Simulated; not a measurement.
# TiInS3: a trial structure relaxed, part 2 of 2

Where does this trial cell of TiInS3 go when cell and atoms are let free?

DFT PBE, scalar-relativistic, plane waves, PAW. The steps go on from the part before.

## (4) Relaxation on the finer mesh

The end of the coarse run is made exact in the group found at a tolerance of 0.06 Å and reduced to its primitive cell. The moments had died out, so spin is switched off.

The input, input.yaml:

```yaml
crystal:
  lattice:
    - [4.7746154419, 0.0, 0.0]
    - [0.0, 4.7746154419, 0.0]
    - [0.0, 0.0, 4.7746154419]
  atoms:
    - { symbol: Ti, position: [0.5, 0.5, 0.5] }
    - { symbol: In, position: [0.0, 0.0, 0.0] }
    - { symbol: S, position: [0.5, 0.0, 0.5] }
    - { symbol: S, position: [0.5, 0.5, 0.0] }
    - { symbol: S, position: [0.0, 0.5, 0.5] }
basis:
  ecutwfc: 420
kpoints:
  mp_grid: { grid: [8, 8, 8] }
hamiltonian:
  xc: pbe
scf:
  occupations: { method: gaussian, width: 0.1 }
output:
  forces: true
  stress: true
  eigenvalues: true
relax:
  adjacent_minimum: "off"
  f_tol: 0.01
  max_steps: 80
  cell: { stress_tol: 0.05 }
```

Started as:

```bash
$ dft run input.yaml --threads 1 --pin off --max-ram 2560MiB --backend cpu --events-out ev --progress --plain --runs-dir out
```

What it wrote, shortened:

```text
Warning: RAYON_NUM_THREADS=1 ignored (pool sized by the plan → 1); use --threads N
[...]
Pseudopotentials: kind: paw
Pseudopotential: Ti, paw, valence charge 12, recommended cutoff 420 eV (normal), Ti.paw
Pseudopotential: In, paw, valence charge 13, recommended cutoff 420 eV (normal), In.paw
Pseudopotential: S, paw, valence charge 6, recommended cutoff 420 eV (normal), S.paw
Functional definition: PBE
[...]
Crystal: 5 atoms, lattice volume = 108.847 Å³
Basis set: ecut = 420 eV, 2103 PW (Γ), exchange–correlation on 64×64×64 points (8 copies of the dense FFT grid, shifted against one another)
Bands: 27, of which v1, the nominal top of the filled ones, is band 22 counted from 1 (21 counted from 0)
Symmetry: 48 space group operations
Space group: Pm-3m (ITA 221), of the structure as read, at distance tolerance 4.8e-5 Å
k-points: 35 of 512
[...]
--- Stress (GPa, compression-positive) ---
        0.016914       0.000000       0.000000
        0.000000       0.016914       0.000000
        0.000000       0.000000       0.016914
  P = ⅓ Tr σ = 0.0169 GPa (0.169 kbar)
--- Band table (eV; the first three rows and the last of 35) ---
[... band rows left out ...]
[...]
--- Relaxed structure (2 steps of the walk, 2 accepted, 1 SCFs on fresh bases) ---
  F+E_penalty+E_count = -10806.89727912 eV   max|allowed force component| = 1.039e-29 eV/Å   (the final SCF, on the basis selected at the relaxed cell)
  cell:  # Å, volume = 109.0038 Å³
    - [4.776911361076507, 0.0, 0.0]
    - [0.0, 4.776911361076507, -4.012354050806741e-36]
    - [0.0, -4.012354050806741e-36, 4.776911361076507]
  atoms:
    - { symbol: Ti, position: [0.5, 0.5, 0.5] }
    - { symbol: In, position: [-2.1218869041012103e-36, 1.2670921178574674e-37, 1.0898305262401017e-37] }
    - { symbol: S, position: [0.5, -4.070451363065449e-38, 0.5] }
    - { symbol: S, position: [0.5, 0.5, 3.939146480385905e-39] }
    - { symbol: S, position: [9.243863740638937e-37, 0.5, 0.5] }
```

Run time: 39 s. Hardware: 1 thread of Intel Xeon at 2.50GHz (Skylake/Cascade Lake), shared host; peak memory 0.45 GiB.

Relaxation path:

```csv
step,energy from step 1 (eV/cell),largest force component (eV/Å),pressure (GPa),volume (Å³)
1,0.0000,0.0000,0.12,108.85
2,0.0000,0.0000,0.02,109.00
3,-0.0001,0.0000,0.02,109.00
```

Step 1 is the start. Step 3 repeats the geometry before it on a plane-wave basis chosen anew for that cell, so its energy need not be comparable with the rows above.

|  | before | after | change |
| --- | --- | --- | --- |
| a (Å) | 4.775 | 4.777 | 0.0 % |
| b (Å) | 4.775 | 4.777 | 0.0 % |
| c (Å) | 4.775 | 4.777 | 0.0 % |
| volume (Å³/atom) | 21.77 | 21.80 | +0.1 % |
| shortest distance (Å) | 2.387 | 2.388 | 0.0 % |
| space group (0.01 Å) | Pm-3m | Pm-3m | same |

The run keeps the 48 symmetry operations of the start, so it could not have lowered the symmetry.

## (5) Changing settings: xc pbesol, accuracy low

The input, input.yaml:

```yaml
crystal:
  lattice:
    - [4.7769113611, 0.0, 0.0]
    - [0.0, 4.7769113611, 0.0]
    - [0.0, 0.0, 4.7769113611]
  atoms:
    - { symbol: Ti, position: [0.5, 0.5, 0.5] }
    - { symbol: In, position: [0.0, 0.0, 0.0] }
    - { symbol: S, position: [0.5, 0.0, 0.5] }
    - { symbol: S, position: [0.5, 0.5, 0.0] }
    - { symbol: S, position: [0.0, 0.5, 0.5] }
basis:
  ecutwfc: 420
kpoints:
  mp_grid: { grid: [8, 8, 8] }
hamiltonian:
  xc: pbesol
scf:
  occupations: { method: gaussian, width: 0.1 }
output:
  forces: true
  eigenvalues: true
  stress: true
accuracy: low
```

Started as:

```bash
$ dft run input.yaml --threads 1 --pin off --max-ram 2560MiB --backend cpu --events-out ev --progress --plain --runs-dir out
```

What it wrote, shortened:

```text
Warning: RAYON_NUM_THREADS=1 ignored (pool sized by the plan → 1); use --threads N
[...]
Pseudopotentials: kind: paw
Pseudopotential: Ti, paw, valence charge 12, recommended cutoff 420 eV (normal), Ti.paw
Pseudopotential: In, paw, valence charge 13, recommended cutoff 420 eV (normal), In.paw
Pseudopotential: S, paw, valence charge 6, recommended cutoff 420 eV (normal), S.paw
Functional definition: PBEsol
[...]
Crystal: 5 atoms, lattice volume = 109.004 Å³
Basis set: ecut = 420 eV, 2103 PW (Γ), exchange–correlation on 64×64×64 points (8 copies of the dense FFT grid, shifted against one another)
Bands: 27, of which v1, the nominal top of the filled ones, is band 22 counted from 1 (21 counted from 0)
Symmetry: 48 space group operations
Space group: Pm-3m (ITA 221), of the structure as read, at distance tolerance 4.8e-5 Å
k-points: 35 of 512
[...]
SCF iter   1: F=—  HF=-10657.342729 eV  |F-HF|=—  |Δ(HF+E_count)|=         —  Δρ=8.23e-3  dr2=1.37e-1  ethr=1.77e-3  ⟨swp⟩=6.2  Hψ=4431  notcnv=0
[...]
SCF iter   7: F=-10657.304176 eV  HF=-10657.304176 eV  |F-HF|=1.77e-9  |Δ(HF+E_count)|=   6.46e-8  Δρ=2.67e-6  dr2=8.04e-9  ethr=2.33e-10  ⟨swp⟩=8.0  Hψ=3860  notcnv=0
[...]
SCF converged after 7 iterations
Free energy (F): -10657.304176 eV
[...]
E sigma→0 (E₀):  -10657.298387 eV
Entropy (-TS):   -0.011578 eV (-2.316 meV/atom)
Fermi energy:    6.879253 eV
[...]
--- Forces (eV/Å), atoms counted from 1 ---
  atom   1  Ti     0.00000000     0.00000000     0.00000000
  atom   2  In    -0.00000000     0.00000000     0.00000000
  atom   3  S     -0.00000000    -0.00000000    -0.00000000
  atom   4  S      0.00000000    -0.00000000     0.00000000
  atom   5  S      0.00000000    -0.00000000    -0.00000000
[...]
--- Stress (GPa, compression-positive) ---
       -3.330473       0.000000       0.000000
        0.000000      -3.330473       0.000000
        0.000000       0.000000      -3.330473
  P = ⅓ Tr σ = -3.3305 GPa (-33.305 kbar)
--- Band table (eV; the first three rows and the last of 35) ---
[... band rows left out ...]
[...]
```

It took 13 s on 1 thread of Intel Xeon at 2.50GHz (Skylake/Cascade Lake), shared host; peak memory 0.42 GiB.

| run | ending | energy change | pressure (GPa) | gap (eV) | force (eV/Å) | cycles | time |
| --- | --- | --- | --- | --- | --- | --- | --- |
| step 4 | converged | - | 0.0 | 0.00 | 0.00 | - | 39 s |
| variant | converged | not comparable | -3.3 | 0.00 | 0.00 | 7 | 13 s |

A change of functional puts the total energy on another scale; the pressure goes from 0.0 to -3.3 GPa. At this fixed cell a lower pressure means that this functional prefers a smaller volume than the reference.

## (6) What came out

The summary covers parts 1 to 2. Changes of volume or cell count from the first structure of part 1.

| quantity | value |
| --- | --- |
| symmetry at the end (tolerance 0.05 Å) | space group Pm-3m (No. 221) |
| conventional cell | a = 4.777 Å, b = 4.777 Å, c = 4.777 Å, α = 90.00°, β = 90.00°, γ = 90.00° |
| volume | 21.80 Å³/atom |
| energy over the elements | -0.64 eV/atom |
| gap on the mesh | none (metal) |

What this shows: The space group Pm-3m (No. 221) is kept, and the volume per atom grows by 18.2 % from the first guess. A negative formation energy is needed for stability but isn't enough; other structures and compounds were not set against it here. No finished test with a distortion of lower symmetry is shown, so the end may be a saddle point. A spin-polarised run here lost its starting moments, which speaks against magnetism, though one start doesn't rule it out. Other magnetic orders were not searched.
